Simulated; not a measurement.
# N on a SiC(100) slab cut from the P6_3mc phase: a line through a two-coordinate scan

Aim: follow the energy of N on a SiC(100) slab cut from the P6_3mc phase (8 atoms of substrate and one adsorbate in a 1 × 1 cell) along one coordinate, height of N9 above the plane of C8, with the other held at position of N9 along the diagonal of the surface cell, from above C8 = 4.41 Å.

Program: an electronic-structure code. Level of theory: DFT LDA, scalar-relativistic, plane waves, PAW. These are calculated values, not measurements.

11 further runs of the same task are left out: 1 that didn't finish, 10 set aside as unsound or not needed.

## Step 1: The structure to begin with

It takes space group P1 (No. 1, triclinic). The conventional cell has a = 3.056 Å, b = 5.016 Å, c = 20.425 Å, α = 90.00°, β = 90.00°, γ = 90.00°. Si (site symmetry 1) has 3 C at 1.87 to 1.89 Å as nearest neighbours. C (site symmetry 1) is surrounded by 3 Si at 1.87 to 1.89 Å. Si (site symmetry 1) is surrounded by 4 C at 1.87 to 1.96 Å. C (site symmetry 1) has 4 Si at 1.87 to 1.95 Å as nearest neighbours. C (site symmetry 1) is surrounded by 4 Si at 1.81 to 1.96 Å and 1 N at 1.90 Å. Si (site symmetry 1) is surrounded by 3 C at 1.72 to 1.81 Å. Around C (site symmetry 1) lie 1 N at 1.56 Å and 3 Si at 1.72 to 1.80 Å. Only part of the 9 independent sites is listed.

As a file:

```cif
data_structure
_symmetry_space_group_name_H-M 'P1'
_symmetry_Int_Tables_number 1
_cell_length_a 3.0563
_cell_length_b 5.0163
_cell_length_c 20.4250
_cell_angle_alpha 90.000
_cell_angle_beta 90.000
_cell_angle_gamma 90.000
_cell_volume 313.15
loop_
_atom_site_label
_atom_site_type_symbol
_atom_site_symmetry_multiplicity
_atom_site_Wyckoff_symbol
_atom_site_fract_x
_atom_site_fract_y
_atom_site_fract_z
_atom_site_occupancy
Si1 Si 1 a 0.00000 0.99540 0.19584 1
C1 C 1 a 0.00000 0.61960 0.19584 1
Si2 Si 1 a 0.50000 0.49540 0.23903 1
C2 C 1 a 0.50000 0.11960 0.23903 1
Si3 Si 1 a 0.50000 0.99334 0.32923 1
C3 C 1 a 0.50000 0.62452 0.32946 1
Si4 Si 1 a 0.00000 0.46574 0.35623 1
C4 C 1 a 0.00000 0.12364 0.36353 1
N1 N 1 a 0.75000 0.87364 0.38898 1
```

This is the geometry of the first run shown, built on a cell relaxed beforehand with the same method.

## Step 2: What is varied

Atoms count from 1 in the order of the input.

N is moved along a line over the surface and along the normal, above a rigid substrate.

- position of N9 along the diagonal of the surface cell, from above C8: 8 values from 0.00 to 5.14 Å, periodic
- height of N9 above the plane of C8: 8 values from 0.15 to 3.23 Å

Nothing else is relaxed. Points are written as (first, second).

## Step 3: Point (4.41 Å, 0.52 Å)

The cell repeats along c, and a dipole correction in the vacuum removes the field between the copies.

input.yaml reads:

```yaml
crystal:
  lattice:
    - [3.0563072972, 0.0, 0.0]
    - [0.0, 5.0163291782, 0.0]
    - [0.0, 0.0, 20.4250251279]
  atoms:
    - { symbol: Si, position: [0.0, 0.9953970936, 0.1958381924] }
    - { symbol: C, position: [0.0, 0.6196029064, 0.1958381924] }
    - { symbol: Si, position: [0.5, 0.4953970936, 0.2390342185] }
    - { symbol: C, position: [0.5, 0.1196029064, 0.2390342185] }
    - { symbol: Si, position: [0.5, 0.9933394627, 0.3292347769] }
    - { symbol: C, position: [0.5, 0.6245248131, 0.3294620292] }
    - { symbol: Si, position: [0.0, 0.4657447869, 0.3562293512] }
    - { symbol: C, position: [0.0, 0.1236384371, 0.3635258748] }
    - { symbol: "N", position: [0.75, 0.8736384371, 0.3889848398], spin: 3.0 }
basis:
  ecutwfc: 420
kpoints:
  mp_grid: { grid: [9, 6, 1] }
hamiltonian:
  xc: lda
  pseudopotentials: { kind: paw, paw: { folder: soft_1 } }
scf:
  occupations: { method: gaussian, width: 0.05 }
output:
  forces: true
  eigenvalues: true
  populations: true
magnetization:
  spin_polarized: true
efield:
  axis: 3
  dipole_correction: true
  ramp_width: 0.04
```

Launch:

```
dft run input.yaml --threads 1 --pin off --max-ram 3072MiB --backend cpu --events-out ev --progress --plain --runs-dir out
```

Output, shortened:

```text
Warning: <dir> the record states the generating functional pbe (its physics header spells it `PBE`), which answers neither for hamiltonian.xc's functional nor for the lda family's — results may be inconsistent (PPs are generated against a specific XC)
[...]
Warning: RAYON_NUM_THREADS=1 ignored (pool sized by the plan → 1); use --threads N
[...]
Pseudopotentials: kind: paw
Pseudopotential: Si, paw, valence charge 4, recommended cutoff 420 eV (normal), <dir>
Pseudopotential: C, paw, valence charge 4, recommended cutoff 420 eV (normal), <dir>
Pseudopotential: N, paw, valence charge 5, recommended cutoff 420 eV (normal), <dir>
Functional definition: SPW92
[...]
Crystal: 9 atoms, lattice volume = 313.145 Å³
Basis set: ecut = 420 eV, 6091 PW (Γ)
Bands: 29, of which v1, the nominal top of the filled ones, is band 19 counted from 1 (18 counted from 0)
Symmetry: 1 space group operations
k-points: 28 of 54 (time reversal used)
[...]
Starting moments: Σ|m| = 3 μB on 1 of 9 sites
[...]
SCF iter   1: F=—  HF=-3779.805584 eV  |F-HF|=—  |Δ(HF+E_count)|=         —  Δρ=5.49e-2 (↑4.56e-2 ↓5.49e-2)  dr2=3.12e1  dr2_m=2.23e0  M=1.000 μB ∫|m|=1.273 μB  β_m=0.30  ethr=3.10e-3  p=0.000 e·Å  D=4.97e-7 V/Å  ΔV_dip=-0.00 eV  dr2_dipole=9.05e-2  V_vac-E_F(+/−)=8.89/8.89 eV  ⟨swp⟩=9.8  [...]
spin=Collinear: Resta preconditioning applied to the charge; magnetization (m = ρ↑ − ρ↓) channel mixes plain (no charge-response kernel on spin).
[...]
spin-set hold released at iteration 7 (site moments contracting): the magnetisation degrees of freedom join the quasi-Newton model from the next iteration; the mixer history was flushed
[...]
WARN: the starting moments were not kept: the SCF closed with an absolute magnetisation of 3.5e-6 μB, where they sum to 3 μB in size (1 site). That is at most 0.1 of that sum. Measured as dr2_m measures the in/out step, that magnetisation stands 1.3e-12 eV from none, at or under the [...]
this state was not tested for a lower state beside it, because the mixer in use, unlike msr1, does not test its closes by its own steps (another_mixer; see scf.mixing.algorithm and scf.lower_state_search)
SCF converged after 29 iterations
Magnetization: -0.0000 μB (18.5000 up, 18.5000 down)
Absolute magnetization: 0.0000 μB (∫|ρ↑−ρ↓|, with the PAW one-centre terms)
Spin contamination: 0.0000 ħ² per cell (⟨S²⟩ above its minimum at these occupations)
[...]
Free energy (F): -3772.334925 eV
[...]
E sigma→0 (E₀):  -3772.332642 eV
Entropy (-TS):   -0.004566 eV (-0.507 meV/atom)
Fermi energy:    -0.876344 eV
Dipole field:    D = -0.015269 V/Å  (p = -0.026424 e·Å, saw-weighted, corrected)
Work function:   Φ+ = 5.4067 eV   Φ− = 5.0948 eV
Levels:          The Fermi level and band energies are counted from a zero that moves with the ramp; work functions are not
[...]
--- Forces (eV/Å), atoms counted from 1 ---
  atom   1  Si    -0.00340799    -2.13296248     1.66304866
  atom   2  C      0.12215939     1.25388925     1.49955048
  atom   3  Si    -0.15101729     0.80180441    -2.57270042
  atom   4  C      0.14859950    -0.02215357    -0.94389730
  atom   5  Si    -4.55671792     2.16799432    -5.85658470
  atom   6  C     -1.30143214    -2.64044062    -2.86157982
  atom   7  Si    -0.33191990     2.66610660     0.85977461
  atom   8  C      0.52854380    -1.98965231     1.25604939
[...]
--- Band table (eV; the first three rows and the last of 56) ---
[...]
--- Löwdin populations: 9 sites ---
  site symbol       q [e]    m [muB]
     0     Si      3.1254    -0.0000
     1      C      4.7916     0.0000
     2     Si      3.0552    -0.0000
     3      C      4.8871    -0.0000
     4     Si      2.7591    -0.0000
     5      C      4.8024    -0.0000
     6     Si      2.9238    -0.0000
     7      C      4.6422    -0.0000
     8      N      5.4653    -0.0000
  spilling = 0.014807 (of n_electrons = 37.000000)
```

It took 1.8 min on 1 thread of Intel Xeon Platinum 8488C (Sapphire Rapids), shared host; peak memory 0.69 GiB.

From the log: work function 5.41 eV (top face), 5.09 eV (bottom face); dipole along +c -0.026 e·Å per cell.

## Step 4: The run at (4.41 Å, 0.89 Å)

input.yaml: that of step 3 with these lines changed.

```diff
@@ -14,3 +14,3 @@
     - { symbol: C, position: [0.0, 0.1236384371, 0.3635258748] }
-    - { symbol: "N", position: [0.75, 0.8736384371, 0.3889848398], spin: 3.0 }
+    - { symbol: "N", position: [0.75, 0.8736384371, 0.4070998726], spin: 3.0 }
 basis:
```

Launch:

```
dft run input.yaml --threads 1 --pin off --max-ram 3072MiB --backend cpu --events-out ev --progress --plain --runs-dir out
```

Output:

```text
[... 57 lines left out ...]
SCF 1 converged in 18 iterations: F = -3773.236515 eV  dr2 = 3.08e-10
this state was not tested for a lower state beside it, because the mixer in use, unlike msr1, does not test its closes by its own steps (another_mixer; see scf.mixing.algorithm and scf.lower_state_search)
SCF converged after 18 iterations
an eigenvalue changed by more than its tolerance at an iteration that met the thresholds in force, so the SCF went on 1 time: the last check found none over its tolerance
Magnetization: 0.9605 μB (18.9803 up, 18.0197 down)
Absolute magnetization: 1.0204 μB (∫|ρ↑−ρ↓|, with the PAW one-centre terms)
Spin contamination: 0.0153 ħ² per cell (⟨S²⟩ above its minimum at these occupations)
Per-site moments (μB) at R_I (Å): [(0.0032607427962652084, 0.7719231606960638), (0.018460984332153905, 0.7719231606960638), (0.01057108531213951, 0.7719231606960638), (0.031060571710645368, 0.7719231606960638), (0.008146175527601036, 0.743991673239543), (0.06534055743264129, 0.7457654070503827), (0.008368055680335763, 0.7105630282513888), (0.00768831396769885, 0.708328179220967), (0.45228310697502827, 0.708328179220967)]
Free energy (F): -3773.236515 eV
Harris-Foulkes:  -3773.236515 eV  (|F-HF|=2.47e-9)
Internal energy: -3773.235177 eV  (E = F + TS)
E sigma→0 (E₀):  -3773.235846 eV
Entropy (-TS):   -0.001338 eV (-0.149 meV/atom)
Fermi energy:    -0.981695 eV
Dipole field:    D = -0.046723 V/Å  (p = -0.080856 e·Å, saw-weighted, corrected)
Work function:   Φ+ = 5.8992 eV   Φ− = 4.9449 eV
Levels:          The Fermi level and band energies are counted from a zero that moves with the ramp; work functions are not
--- Per-component energies (eV) ---
  E_band       = -287.327865
  E_kinetic    = 649.539638
  E_local      = -15197.303400  (includes V_loc(G=0)·N_el)
  E_nonlocal   = 229.225841
  E_hartree    = 7297.556634
  E_xc         = -472.542255
  E_vxc        = -501.995686  (∫ρ·V_xc dr)
  E_paw        = -2427.128246  (= ΣΔE_a)
  E_vpaw       = -61.791161  (= ΣTr[D̂ρ^β])
  E_aug_tail   = 0.000923  (compensation charges beyond the density's cutoff)
  E_efield     = 0.001889  (sawtooth field / dipole correction)
  E_vefield    = -0.116530  (∫n·V_field dr)
  E_ewald      = 6146.745103
  E_core_change = 0.668697  (= ΣΔE_core)
  E_smearing   = -0.001338  (= −TS)
  E_closure    = 0.000000  (closes the sum)
  Σ components = -3773.236515   (vs F -3773.236515, Δ=0.00e0)
--- Forces (eV/Å), atoms counted from 1 ---
  atom   1  Si     0.06209102    -2.15349530     1.96524986
  atom   2  C      0.07788928     1.31594860     1.41848154
  atom   3  Si    -0.08856589     0.78032993    -2.76425179
  atom   4  C     -0.08286543     0.23058102    -1.07263996
  atom   5  Si    -0.61543654    -0.83890294    -0.32019448
  atom   6  C     -0.64736909    -1.62742489    -1.88444371
  atom   7  Si    -0.36471843     3.29300317     1.51539485
  atom   8  C     -0.35564107    -2.92707141     1.86794269
  atom   9  N      2.01461498     1.92705112    -0.72526006
  max |Σ_I F_I| component: 2.79e-4 eV/Å
--- Band table (eV; the first three rows and the last of 56) ---
  k-point 0 ↑: bands = ["-18.5835", "-15.9478", "-14.2792", "-13.2690", "-11.8202", "-10.0479", "-9.3837", "-7.0477", "-6.7327", "-5.7660", "-4.8483", "-4.3025", "-3.8330", "-3.6735", "-3.0953", "-2.8081", "-2.3782", "-1.7331", "-0.9243", "-0.2161", "0.6749", "2.1050", "3.1018", "3.3201", "3.5426", "4.2316", "4.8481", "4.8835", "5.0411"]
  k-point 1 ↑: bands = ["-18.4971", "-15.9384", "-14.6973", "-13.0442", "-12.1607", "-9.6943", "-8.8788", "-7.3550", "-6.4926", "-5.6928", "-4.8445", "-4.2598", "-3.8240", "-3.7628", "-3.3928", "-2.7517", "-2.3881", "-1.8773", "-1.0443", "-0.2506", "0.6686", "2.0845", "2.9528", "3.3631", "3.6247", "4.1751", "4.6601", "4.9002", "5.1376"]
  k-point 2 ↑: bands = ["-18.2866", "-16.1117", "-14.9742", "-13.3444", "-12.2720", "-8.8370", "-8.3675", "-7.3147", "-6.1025", "-5.6170", "-5.2411", "-4.5599", "-3.9315", "-3.6695", "-3.5451", "-2.7745", "-2.3739", "-2.1917", "-1.2939", "-0.4524", "0.7637", "1.9869", "2.8112", "3.4188", "3.7445", "4.1490", "4.6232", "5.1728", "5.3860"]
  k-point 27 ↓: bands = ["-16.5811", "-14.2341", "-13.0741", "-12.4018", "-11.8509", "-9.5389", "-8.9753", "-8.7163", "-7.7080", "-7.3275", "-6.7506", "-5.8817", "-5.4475", "-4.8661", "-4.5847", "-3.5939", "-2.4629", "-2.0275", "-0.7543", "-0.2459", "0.9871", "2.3617", "2.8967", "3.2602", "4.0657", "4.4518", "5.1578", "5.9778", "6.2617"]
--- Löwdin populations: 9 sites ---
  site symbol       q [e]    m [muB]
     0     Si      3.1106     0.0157
     1      C      4.8011     0.0362
     2     Si      3.0525     0.0198
     3      C      4.8969     0.0488
     4     Si      2.8562     0.0027
     5      C      4.8393     0.1025
     6     Si      2.9138     0.0152
     7      C      4.6640     0.0082
     8      N      5.3790     0.6850
  spilling = 0.013153 (of n_electrons = 37.000000)
```

Run time: 83 s. Hardware: 1 thread of Intel Xeon Platinum 8488C (Sapphire Rapids), shared host; peak memory 0.71 GiB.

From the log: work function 5.90 eV (top face), 4.94 eV (bottom face); dipole along +c -0.081 e·Å per cell.

## Step 5: Point (4.41 Å, 1.26 Å)

input.yaml: that of step 4 with these lines changed.

```diff
@@ -14,3 +14,3 @@
     - { symbol: C, position: [0.0, 0.1236384371, 0.3635258748] }
-    - { symbol: "N", position: [0.75, 0.8736384371, 0.4070998726], spin: 3.0 }
+    - { symbol: "N", position: [0.75, 0.8736384371, 0.4252149054], spin: 3.0 }
 basis:
```

Launch:

```
dft run input.yaml --threads 1 --pin off --max-ram 3072MiB --backend cpu --events-out ev --progress --plain --runs-dir out
```

Output, shortened:

```text
[...]
SCF converged after 21 iterations
Magnetization: 1.2354 μB (19.1177 up, 17.8823 down)
Absolute magnetization: 1.4202 μB (∫|ρ↑−ρ↓|, with the PAW one-centre terms)
Spin contamination: 0.0365 ħ² per cell (⟨S²⟩ above its minimum at these occupations)
[...]
Free energy (F): -3772.468507 eV
[...]
E sigma→0 (E₀):  -3772.466939 eV
Entropy (-TS):   -0.003135 eV (-0.348 meV/atom)
Fermi energy:    -1.097270 eV
Dipole field:    D = -0.059635 V/Å  (p = -0.103202 e·Å, saw-weighted, corrected)
Work function:   Φ+ = 6.2013 eV   Φ− = 4.9833 eV
Levels:          The Fermi level and band energies are counted from a zero that moves with the ramp; work functions are not
[...]
--- Forces (eV/Å), atoms counted from 1 ---
  atom   1  Si     0.04441204    -2.09916665     1.91346801
  atom   2  C      0.04179485     1.26573342     1.49150214
  atom   3  Si    -0.04357136     0.78825717    -2.86047133
  atom   4  C     -0.15043388     0.26192730    -0.78613929
  atom   5  Si     0.00959842    -1.06233897    -0.05067422
  atom   6  C     -0.30282649    -0.88200298    -1.11517121
  atom   7  Si    -0.36099304     3.31173597     1.92284199
  atom   8  C     -0.75670979    -2.79501986     2.02083186
[...]
--- Band table (eV; the first three rows and the last of 56) ---
[...]
--- Löwdin populations: 9 sites ---
  site symbol       q [e]    m [muB]
     0     Si      3.1235     0.0951
     1      C      4.8000     0.0348
     2     Si      3.0542     0.0193
     3      C      4.8969     0.0367
     4     Si      2.8972    -0.0005
     5      C      4.8720     0.0635
     6     Si      2.9151    -0.0529
     7      C      4.6922    -0.0389
     8      N      5.3008     1.0643
  spilling = 0.012110 (of n_electrons = 37.000000)
```

It took 83 s on 1 thread of Intel Xeon Platinum 8488C (Sapphire Rapids), shared host; peak memory 0.72 GiB.

This gives work function 6.20 eV (top face), 4.98 eV (bottom face); dipole along +c -0.103 e·Å per cell.

## Step 6: Grid point (4.41 Å, 1.63 Å)

input.yaml: that of step 5 with these lines changed.

```diff
@@ -14,3 +14,3 @@
     - { symbol: C, position: [0.0, 0.1236384371, 0.3635258748] }
-    - { symbol: "N", position: [0.75, 0.8736384371, 0.4252149054], spin: 3.0 }
+    - { symbol: "N", position: [0.75, 0.8736384371, 0.4433299382], spin: 3.0 }
 basis:
```

Launch:

```
dft run input.yaml --threads 1 --pin off --max-ram 3072MiB --backend cpu --events-out ev --progress --plain --runs-dir out
```

Output, shortened:

```text
Warning: <dir> the record states the generating functional pbe (its physics header spells it `PBE`), which answers neither for hamiltonian.xc's functional nor for the lda family's — results may be inconsistent (PPs are generated against a specific XC)
[...]
Warning: RAYON_NUM_THREADS=1 ignored (pool sized by the plan → 1); use --threads N
[...]
[... 5 set-up lines as earlier in the session ...]
[...]
Crystal: 9 atoms, lattice volume = 313.145 Å³
Basis set: ecut = 420 eV, 6091 PW (Γ)
Bands: 29, of which v1, the nominal top of the filled ones, is band 19 counted from 1 (18 counted from 0)
[... 1 set-up line as earlier in the session ...]
k-points: 28 of 54 (time reversal used)
[...]
Starting moments: Σ|m| = 3 μB on 1 of 9 sites
[...]
Work function:   Φ+ = 6.1345 eV   Φ− = 5.0033 eV
Levels:          The Fermi level and band energies are counted from a zero that moves with the ramp; work functions are not
[...]
--- Forces (eV/Å), atoms counted from 1 ---
  atom   1  Si     0.02379709    -2.11511177     1.91094160
  atom   2  C      0.02120428     1.28319522     1.50637685
  atom   3  Si     0.00925759     0.64370733    -2.72796454
  atom   4  C     -0.12882422     0.29595824    -0.63839832
  atom   5  Si     0.04864075    -0.67268469    -0.41899859
  atom   6  C     -0.06476996    -0.41371538    -0.34440160
  atom   7  Si    -0.19113593     2.17537652     1.17556156
  atom   8  C     -0.44674178    -1.53385070     1.09892082
[...]
--- Band table (eV; the first three rows and the last of 56) ---
[...]
--- Löwdin populations: 9 sites ---
  site symbol       q [e]    m [muB]
     0     Si      3.1258     0.1181
     1      C      4.8017     0.0122
     2     Si      3.0429     0.0170
     3      C      4.8902     0.0105
     4     Si      2.9184     0.0098
     5      C      4.8935     0.0374
     6     Si      2.9483     0.0054
     7      C      4.7442    -0.0839
     8      N      5.2051     1.9488
  spilling = 0.011615 (of n_electrons = 37.000000)
```

Wall time 80 s (1 thread of Intel Xeon Platinum 8488C (Sapphire Rapids), shared host); peak memory 0.71 GiB.

Read from this run: work function 6.13 eV (top face), 5.00 eV (bottom face); dipole along +c -0.096 e·Å per cell.

(Continued in part 2 of 2.)
